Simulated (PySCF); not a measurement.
# SrTe at other levels of theory

Starting from one script, swap the method and compare what comes out for SrTe.

Method: method and basis as typed in the scripts; program: PySCF 2.14.0.

3 further runs of the same task are left out: 2 for a known fault of the program, 1 that didn't finish.

### 1 The starting structure

SrTe: 2 atoms, charge 0, spin multiplicity 1.

Bond lengths: Sr1–Te2 2.818 Å.

### 2 The base run

input.py

```python
from pyscf import gto, scf

mol = gto.M(
    atom='Sr 0 0 0; Te 0 0 2.818',
    basis='lanl2dz',
    ecp={'Sr': 'lanl2dz', 'Te': 'lanl2dz'},
    charge=0,
    spin=0,
    symmetry=True,
    verbose=4,
)
mf = scf.RHF(mol)
mf.kernel()
mf.mulliken_pop()
mf.dip_moment()
print('orbital energies (hartree):', mf.mo_energy[..., max(0, mol.nelec[1]-3):mol.nelec[0]+3].round(4))
```

Started as:

```console
> OMP_NUM_THREADS=1 python input.py
```

Output (excerpt; [...] marks lines left out):

```text
[lines on the frontier levels of each cycle are left out]
PySCF version 2.14.0

[INPUT] verbose = 4
[INPUT] num. atoms = 2
[INPUT] num. electrons = 16
[INPUT] charge = 0
[INPUT] spin (= nelec alpha-beta = 2S) = 0
[INPUT] symmetry True subgroup None
[INPUT] Mole.unit = angstrom
[INPUT] Symbol           X                Y                Z      unit          X                Y                Z       unit  Magmom
[INPUT]  1 Sr     0.000000000000   0.000000000000   0.000000000000 AA    0.000000000000   0.000000000000   0.000000000000 Bohr   0.0
[INPUT]  2 Te     0.000000000000   0.000000000000   2.818000000000 AA    0.000000000000   0.000000000000   5.325248219024 Bohr   0.0

nuclear repulsion = 11.2670804312278
point group symmetry = Coov
symmetry origin: [0.         0.         3.07681008]
symmetry axis x: [1. 0. 0.]
symmetry axis y: [0. 1. 0.]
symmetry axis z: [0. 0. 1.]
num. orbitals of irrep A1 = 10
num. orbitals of irrep E1x = 5
num. orbitals of irrep E1y = 5
number of shells = 9
number of NR pGTOs = 35
number of NR cGTOs = 20
basis = lanl2dz
ecp = {'Sr': 'lanl2dz', 'Te': 'lanl2dz'}

******** <class 'pyscf.scf.hf_symm.SymAdaptedRHF'> ********
method = SymAdaptedRHF
initial guess = minao
damping factor = 0
level_shift factor = 0
DIIS = <class 'pyscf.scf.diis.CDIIS'>
diis_start_cycle = 1
diis_space = 8
diis_damp = 0
SCF conv_tol = 1e-09
SCF conv_tol_grad = None
SCF max_cycles = 50
direct_scf = True
direct_scf_tol = 1e-13
Freeze 0 electrons in irreps []
    16 free electrons in irreps A1 E1x E1y
Set gradient conv threshold to 3.16228e-05
Initial guess from minao.
init E= -36.1352771441481
cycle= 1 E= -37.7549988071495  delta_E= -1.62  |g|= 0.588  |ddm|= 3.82
cycle= 2 E= -37.8281554276114  delta_E= -0.0732  |g|= 0.368  |ddm|= 1.77
cycle= 3 E= -37.9171458150116  delta_E= -0.089  |g|= 0.115  |ddm|= 0.865
cycle= 4 E= -37.9283286034069  delta_E= -0.0112  |g|= 0.0138  |ddm|= 0.285
cycle= 5 E= -37.9287509153524  delta_E= -0.000422  |g|= 0.00658  |ddm|= 0.0771
cycle= 6 E= -37.9288682932445  delta_E= -0.000117  |g|= 0.0025  |ddm|= 0.0439
cycle= 7 E= -37.9288960616187  delta_E= -2.78e-05  |g|= 0.00065  |ddm|= 0.024
cycle= 8 E= -37.9288983227504  delta_E= -2.26e-06  |g|= 0.000107  |ddm|= 0.00727
cycle= 9 E= -37.928898359574  delta_E= -3.68e-08  |g|= 1.04e-05  |ddm|= 0.000876
cycle= 10 E= -37.9288983597687  delta_E= -1.95e-10  |g|= 7.68e-07  |ddm|= 7.64e-05
Extra cycle  E= -37.9288983597694  delta_E= -6.82e-13  |g|= 2.42e-07  |ddm|= 3e-06
converged SCF energy = -37.9288983597694
 ** Mulliken pop  **
pop of  0 Sr 4s           1.99692
pop of  0 Sr 5s           0.25136
pop of  0 Sr 6s           0.51242
pop of  0 Sr 4px          1.99847
pop of  0 Sr 4py          1.99847
pop of  0 Sr 4pz          1.99397
pop of  0 Sr 5px          0.12887
pop of  0 Sr 5py          0.12887
pop of  0 Sr 5pz          0.02624
pop of  0 Sr 6px          0.02526
pop of  0 Sr 6py          0.02526
pop of  0 Sr 6pz          0.02949
pop of  1 Te 5s           0.72046
pop of  1 Te 6s           1.23359
pop of  1 Te 5px          0.80895
pop of  1 Te 5py          0.80895
pop of  1 Te 5pz          0.54408
pop of  1 Te 6px          1.03846
pop of  1 Te 6py          1.03846
pop of  1 Te 6pz          0.69147
 ** Mulliken atomic charges  **
charge of    0Sr =      0.88441
charge of    1Te =     -0.88441
Dipole moment(X, Y, Z, Debye):  0.00000,  0.00000, -12.90159
orbital energies (hartree): [-0.2384 -0.238  -0.238  -0.0461  0.0173  0.0173]
```

Wall time 0.64 s (1 thread of Arm Neoverse V2, shared host); peak memory 0.11 GiB.

It gives: E(SCF) = -37.928898 Eh, 10 cycles, μ = 12.90 D.

The bond length is a typed value, not an optimised one.

### 3 MP2

Edit 1 changes step after the SCF: analyze → mp2.

input.py, as its differences from that of step 2:

```diff
@@ -1,2 +1,2 @@
-from pyscf import gto, scf
+from pyscf import gto, scf, mp
 
@@ -13,3 +13,3 @@
 mf.kernel()
-mf.mulliken_pop()
+mp.MP2(mf).kernel()
 mf.dip_moment()
```

Started as:

```console
> OMP_NUM_THREADS=1 python input.py
```

Output (excerpt; [...] marks lines left out):

```text
[lines on the frontier levels of each cycle are left out]
[... 46 set-up lines left out, the same as in an earlier log ...]
init E= -36.1352771441481
cycle= 1 E= -37.7549988071495  delta_E= -1.62  |g|= 0.588  |ddm|= 3.82
cycle= 2 E= -37.8281554276114  delta_E= -0.0732  |g|= 0.368  |ddm|= 1.77
cycle= 3 E= -37.9171458150116  delta_E= -0.089  |g|= 0.115  |ddm|= 0.865
cycle= 4 E= -37.9283286034069  delta_E= -0.0112  |g|= 0.0138  |ddm|= 0.285
cycle= 5 E= -37.9287509153524  delta_E= -0.000422  |g|= 0.00658  |ddm|= 0.0771
cycle= 6 E= -37.9288682932445  delta_E= -0.000117  |g|= 0.0025  |ddm|= 0.0439
cycle= 7 E= -37.9288960616187  delta_E= -2.78e-05  |g|= 0.00065  |ddm|= 0.024
cycle= 8 E= -37.9288983227504  delta_E= -2.26e-06  |g|= 0.000107  |ddm|= 0.00727
cycle= 9 E= -37.928898359574  delta_E= -3.68e-08  |g|= 1.04e-05  |ddm|= 0.000876
cycle= 10 E= -37.9288983597687  delta_E= -1.95e-10  |g|= 7.68e-07  |ddm|= 7.64e-05
Extra cycle  E= -37.9288983597694  delta_E= -6.82e-13  |g|= 2.42e-07  |ddm|= 3e-06
converged SCF energy = -37.9288983597694

******** <class 'pyscf.mp.mp2.RMP2'> ********
nocc = 8, nmo = 20
E(RMP2) = -37.9753150936019  E_corr = -0.0464167338324438
E(SCS-RMP2) = -37.9762874691151  E_corr = -0.0473891093456502
E_corr(same-spin) = -0.00958958221532578
E_corr(oppo-spin) = -0.036827151617118
Dipole moment(X, Y, Z, Debye):  0.00000,  0.00000, -12.90159
orbital energies (hartree): [-0.2384 -0.238  -0.238  -0.0461  0.0173  0.0173]
```

It took 0.73 s on 1 thread of Arm Neoverse V2, shared host.

Result: E(SCF) = -37.928898 Eh (no change), 10 cycles, E(MP2) − E(SCF) = -0.04642 Eh, μ = 12.90 D (of the SCF density).

### 4 Gradient

Edit 2 changes step after the SCF: analyze → gradient.

input.py, as its differences from that of step 2:

```diff
@@ -13,3 +13,3 @@
 mf.kernel()
-mf.mulliken_pop()
+mf.nuc_grad_method().kernel()
 mf.dip_moment()
```

Started as:

```console
> OMP_NUM_THREADS=1 python input.py
```

Output (excerpt; [...] marks lines left out):

```text
[lines on the frontier levels of each cycle are left out]
[... 46 set-up lines left out, the same as in an earlier log ...]
init E= -36.1352771441481
cycle= 1 E= -37.7549988071495  delta_E= -1.62  |g|= 0.588  |ddm|= 3.82
cycle= 2 E= -37.8281554276114  delta_E= -0.0732  |g|= 0.368  |ddm|= 1.77
cycle= 3 E= -37.9171458150116  delta_E= -0.089  |g|= 0.115  |ddm|= 0.865
cycle= 4 E= -37.9283286034069  delta_E= -0.0112  |g|= 0.0138  |ddm|= 0.285
cycle= 5 E= -37.9287509153524  delta_E= -0.000422  |g|= 0.00658  |ddm|= 0.0771
cycle= 6 E= -37.9288682932445  delta_E= -0.000117  |g|= 0.0025  |ddm|= 0.0439
cycle= 7 E= -37.9288960616187  delta_E= -2.78e-05  |g|= 0.00065  |ddm|= 0.024
cycle= 8 E= -37.9288983227504  delta_E= -2.26e-06  |g|= 0.000107  |ddm|= 0.00727
cycle= 9 E= -37.928898359574  delta_E= -3.68e-08  |g|= 1.04e-05  |ddm|= 0.000876
cycle= 10 E= -37.9288983597687  delta_E= -1.95e-10  |g|= 7.68e-07  |ddm|= 7.64e-05
Extra cycle  E= -37.9288983597694  delta_E= -6.82e-13  |g|= 2.42e-07  |ddm|= 3e-06
converged SCF energy = -37.9288983597694

******** <class 'pyscf.grad.rhf.Gradients'> for <class 'pyscf.scf.hf_symm.SymAdaptedRHF'> ********
unit = Eh/Bohr
--------------- SymAdaptedRHF gradients ---------------
         x                y                z
0 Sr     0.0000000000     0.0000000000     0.0537986159
1 Te     0.0000000000     0.0000000000    -0.0537986159
----------------------------------------------
Dipole moment(X, Y, Z, Debye):  0.00000,  0.00000, -12.90159
orbital energies (hartree): [-0.2384 -0.238  -0.238  -0.0461  0.0173  0.0173]
```

Run time: 0.87 s. Hardware: 1 thread of Arm Neoverse V2, shared host.

This run: E(SCF) = -37.928898 Eh (no change), 10 cycles, μ = 12.90 D, gradient on the second atom -0.0538 Eh/bohr.

### 5 SCF alone

Edit 3 changes step after the SCF: analyze → none.

input.py, as its differences from that of step 2:

```diff
@@ -13,3 +13,2 @@
 mf.kernel()
-mf.mulliken_pop()
 mf.dip_moment()
```

Started as:

```console
> OMP_NUM_THREADS=1 python input.py
```

Output (excerpt; [...] marks lines left out):

```text
[lines on the frontier levels of each cycle are left out]
[... 46 set-up lines left out, the same as in an earlier log ...]
init E= -36.1352771441481
cycle= 1 E= -37.7549988071495  delta_E= -1.62  |g|= 0.588  |ddm|= 3.82
cycle= 2 E= -37.8281554276114  delta_E= -0.0732  |g|= 0.368  |ddm|= 1.77
cycle= 3 E= -37.9171458150116  delta_E= -0.089  |g|= 0.115  |ddm|= 0.865
cycle= 4 E= -37.9283286034069  delta_E= -0.0112  |g|= 0.0138  |ddm|= 0.285
cycle= 5 E= -37.9287509153524  delta_E= -0.000422  |g|= 0.00658  |ddm|= 0.0771
cycle= 6 E= -37.9288682932445  delta_E= -0.000117  |g|= 0.0025  |ddm|= 0.0439
cycle= 7 E= -37.9288960616187  delta_E= -2.78e-05  |g|= 0.00065  |ddm|= 0.024
cycle= 8 E= -37.9288983227504  delta_E= -2.26e-06  |g|= 0.000107  |ddm|= 0.00727
cycle= 9 E= -37.928898359574  delta_E= -3.68e-08  |g|= 1.04e-05  |ddm|= 0.000876
cycle= 10 E= -37.9288983597687  delta_E= -1.95e-10  |g|= 7.68e-07  |ddm|= 7.64e-05
Extra cycle  E= -37.9288983597694  delta_E= -6.82e-13  |g|= 2.42e-07  |ddm|= 3e-06
converged SCF energy = -37.9288983597694
Dipole moment(X, Y, Z, Debye):  0.00000,  0.00000, -12.90159
orbital energies (hartree): [-0.2384 -0.238  -0.238  -0.0461  0.0173  0.0173]
```

Wall time 0.6 s (1 thread of Arm Neoverse V2, shared host).

Result: E(SCF) = -37.928898 Eh (no change), 10 cycles, μ = 12.90 D.

### 6 Bp86 (RKS)

Edit 4 changes functional: none (Hartree–Fock) → bp86; SCF type: RHF → RKS.

input.py, as its differences from that of step 2:

```diff
@@ -1,2 +1,2 @@
-from pyscf import gto, scf
+from pyscf import gto, dft
 
@@ -11,3 +11,3 @@
 )
-mf = scf.RHF(mol)
+mf = dft.RKS(mol, xc='bp86')
 mf.kernel()
```

Started as:

```console
> OMP_NUM_THREADS=1 python input.py
```

Output:

```text
[... 28 set-up lines left out, the same as in an earlier log ...]
******** <class 'pyscf.dft.rks_symm.SymAdaptedRKS'> ********
method = SymAdaptedRKS
[... 12 set-up lines left out, the same as in an earlier log ...]
XC library pyscf.dft.libxc version 7.0.0
    S. Lehtola, C. Steigemann, M. J.T. Oliveira, and M. A.L. Marques.,  SoftwareX 7, 1–5 (2018)
XC functionals = bp86
    A. D. Becke.,  Phys. Rev. A 38, 3098 (1988)
    J. P. Perdew.,  Phys. Rev. B 33, 8822 (1986)
radial grids:
    Treutler-Ahlrichs [JCP 102, 346 (1995); DOI:10.1063/1.469408] (M4) radial grids
[... 1 set-up line left out, the same as in an earlier log ...]
becke partition: Becke, JCP 88, 2547 (1988); DOI:10.1063/1.454033
pruning grids: <function nwchem_prune>
grids dens level: 3
symmetrized grids: True
atomic radii adjust function: <function treutler_atomic_radii_adjust>
small_rho_cutoff = 0
[... 4 set-up lines left out, the same as in an earlier log ...]
tot grids = 43872
init E= -35.8741918152646
HOMO (A1) = -0.0172115317031382  LUMO (A1) = 0.0326871023822271  gap/eV = 1.35781
cycle= 1 E= -37.9510314319351  delta_E= -2.08  |g|= 1.24  |ddm|= 4.39
HOMO (E1y) = -0.166060855330331  LUMO (A1) = -0.150698984060029  gap/eV = 0.41802
cycle= 2 E= -37.11090418751  delta_E= 0.84  |g|= 1.32  |ddm|=  4.2
HOMO (E1y) = -0.412292077628658  LUMO (A1) = -0.135178213817381  gap/eV = 7.54065
cycle= 3 E= -38.1709595636271  delta_E= -1.06  |g|= 0.603  |ddm|=  3.5
HOMO (E1y) = -0.111750826144347  LUMO (A1) = -0.0981583373340345  gap/eV = 0.36987
cycle= 4 E= -38.3966995889169  delta_E= -0.226  |g|= 0.436  |ddm|= 2.22
HOMO (E1y) = -0.128267296285286  LUMO (A1) = -0.127102144338538  gap/eV = 0.03171
cycle= 5 E= -38.4342514964689  delta_E= -0.0376  |g|= 0.367  |ddm|= 0.245
HOMO (E1y) = -0.135470534587723  LUMO (A1) = -0.130613542368931  gap/eV = 0.13217
cycle= 6 E= -38.4931698743569  delta_E= -0.0589  |g|= 0.233  |ddm|= 0.265
HOMO (E1y) = -0.147981756338692  LUMO (A1) = -0.136174563140289  gap/eV = 0.32129
cycle= 7 E= -38.5292885713982  delta_E= -0.0361  |g|= 0.0562  |ddm|= 0.312
HOMO (E1y) = -0.154420243637967  LUMO (A1) = -0.138136398806157  gap/eV = 0.44311
cycle= 8 E= -38.5309839470171  delta_E= -0.0017  |g|= 0.034  |ddm|= 0.216
HOMO (E1y) = -0.152138795336069  LUMO (A1) = -0.137744161979603  gap/eV = 0.39170
cycle= 9 E= -38.5320234050465  delta_E= -0.00104  |g|= 0.00247  |ddm|= 0.0891
HOMO (E1y) = -0.152267243600419  LUMO (A1) = -0.137810861094432  gap/eV = 0.39338
cycle= 10 E= -38.5320285206041  delta_E= -5.12e-06  |g|= 0.000412  |ddm|= 0.00504
HOMO (E1y) = -0.152302809448695  LUMO (A1) = -0.137820152205518  gap/eV = 0.39409
cycle= 11 E= -38.532028667608  delta_E= -1.47e-07  |g|= 1.03e-05  |ddm|= 0.000925
HOMO (E1y) = -0.152303429203404  LUMO (A1) = -0.137821202074229  gap/eV = 0.39408
cycle= 12 E= -38.5320286676823  delta_E= -7.42e-11  |g|= 4.34e-06  |ddm|= 1.96e-05
HOMO (E1y) = -0.152305515946373  LUMO (A1) = -0.137821710238131  gap/eV = 0.39412
Extra cycle  E= -38.5320286672263  delta_E= 4.56e-10  |g|= 2.36e-05  |ddm|= 6.37e-05
converged SCF energy = -38.5320286672263
 ** Mulliken pop  **
pop of  0 Sr 4s           2.00820
pop of  0 Sr 5s           0.24967
pop of  0 Sr 6s           0.49151
pop of  0 Sr 4px          1.99665
pop of  0 Sr 4py          1.99665
pop of  0 Sr 4pz          1.99427
pop of  0 Sr 5px          0.19259
pop of  0 Sr 5py          0.19259
pop of  0 Sr 5pz          0.01872
pop of  0 Sr 6px          0.02845
pop of  0 Sr 6py          0.02845
pop of  0 Sr 6pz          0.00808
pop of  1 Te 5s           0.74123
pop of  1 Te 6s           1.25885
pop of  1 Te 5px          0.81642
pop of  1 Te 5py          0.81642
pop of  1 Te 5pz          0.57211
pop of  1 Te 6px          0.96589
pop of  1 Te 6py          0.96589
pop of  1 Te 6pz          0.65736
 ** Mulliken atomic charges  **
charge of    0Sr =      0.79418
charge of    1Te =     -0.79418
Dipole moment(X, Y, Z, Debye):  0.00000,  0.00000, -10.09891
orbital energies (hartree): [-0.1952 -0.1523 -0.1523 -0.1378 -0.0597 -0.0597]
```

Run time: 1.2 s. Hardware: 1 thread of Arm Neoverse V2, shared host; peak memory 0.15 GiB.

Outcome: E(SCF) = -38.532029 Eh, 12 cycles, μ = 10.10 D.

### 7 ROHF

Edit 5 changes SCF type: RHF → ROHF.

input.py, as its differences from that of step 2:

```diff
@@ -11,3 +11,3 @@
 )
-mf = scf.RHF(mol)
+mf = scf.ROHF(mol)
 mf.kernel()
```

Started as:

```console
> OMP_NUM_THREADS=1 python input.py
```

Output (excerpt; [...] marks lines left out):

```text
[lines on the frontier levels of each cycle are left out]
[... 28 set-up lines left out, the same as in an earlier log ...]
******** <class 'pyscf.scf.hf_symm.SymAdaptedROHF'> ********
method = SymAdaptedROHF
[... 12 set-up lines left out, the same as in an earlier log ...]
num. doubly occ = 8  num. singly occ = 0
[... 3 set-up lines left out, the same as in an earlier log ...]
init E= -36.1352771441481
cycle= 1 E= -37.7549988071495  delta_E= -1.62  |g|= 0.588  |ddm|=  2.7
cycle= 2 E= -37.8281554276114  delta_E= -0.0732  |g|= 0.368  |ddm|= 1.25
cycle= 3 E= -37.9171458150116  delta_E= -0.089  |g|= 0.115  |ddm|= 0.611
cycle= 4 E= -37.928328603407  delta_E= -0.0112  |g|= 0.0138  |ddm|= 0.202
cycle= 5 E= -37.9287509153523  delta_E= -0.000422  |g|= 0.00658  |ddm|= 0.0545
cycle= 6 E= -37.9288682932445  delta_E= -0.000117  |g|= 0.0025  |ddm|= 0.0311
cycle= 7 E= -37.9288960616187  delta_E= -2.78e-05  |g|= 0.00065  |ddm|= 0.017
cycle= 8 E= -37.9288983227504  delta_E= -2.26e-06  |g|= 0.000107  |ddm|= 0.00514
cycle= 9 E= -37.9288983595739  delta_E= -3.68e-08  |g|= 1.04e-05  |ddm|= 0.00062
cycle= 10 E= -37.9288983597688  delta_E= -1.95e-10  |g|= 7.68e-07  |ddm|= 5.41e-05
Extra cycle  E= -37.9288983597694  delta_E= -6.11e-13  |g|= 2.42e-07  |ddm|= 2.12e-06
converged SCF energy = -37.9288983597694
 ** Mulliken pop  **
pop of  0 Sr 4s           1.99692
pop of  0 Sr 5s           0.25136
pop of  0 Sr 6s           0.51242
pop of  0 Sr 4px          1.99847
pop of  0 Sr 4py          1.99847
pop of  0 Sr 4pz          1.99397
pop of  0 Sr 5px          0.12887
pop of  0 Sr 5py          0.12887
pop of  0 Sr 5pz          0.02624
pop of  0 Sr 6px          0.02526
pop of  0 Sr 6py          0.02526
pop of  0 Sr 6pz          0.02949
pop of  1 Te 5s           0.72046
pop of  1 Te 6s           1.23359
pop of  1 Te 5px          0.80895
pop of  1 Te 5py          0.80895
pop of  1 Te 5pz          0.54408
pop of  1 Te 6px          1.03846
pop of  1 Te 6py          1.03846
pop of  1 Te 6pz          0.69147
 ** Mulliken atomic charges  **
charge of    0Sr =      0.88441
charge of    1Te =     -0.88441
Dipole moment(X, Y, Z, Debye):  0.00000,  0.00000, -12.90159
orbital energies (hartree): [-0.2384 -0.238  -0.238  -0.0461  0.0173  0.0173]
```

It took 0.71 s on 1 thread of Arm Neoverse V2, shared host.

This run: E(SCF) = -37.928898 Eh (no change), 10 cycles, μ = 12.90 D.

### 8 Comparison

```
       run  E(SCF) (hartree)  from base (eV)  cycles  gap (eV)  SCF dipole (D)              after the SCF
      base        -37.928898               0      10      5.22           12.90                        n/a
       MP2        -37.928898          0.0000      10      5.22           12.90  MP2 correlation -1.263 eV
  gradient        -37.928898          0.0000      10      5.22           12.90                        n/a
 SCF alone        -37.928898          0.0000      10      5.22           12.90                        n/a
bp86 (RKS)        -38.532029  not comparable      12      0.39           10.10                        n/a
      ROHF        -37.928898          0.0000      10       n/a           12.90                        n/a
```

Wall time on 1 thread of Arm Neoverse V2, shared host, start-up included: base 0.64 s; MP2 0.73 s; gradient 0.87 s; SCF alone 0.6 s; bp86 (RKS) 1.2 s; ROHF 0.71 s.

**Reading.** With ROHF the SCF ends at the base energy. A lower total energy from another functional means nothing by itself.
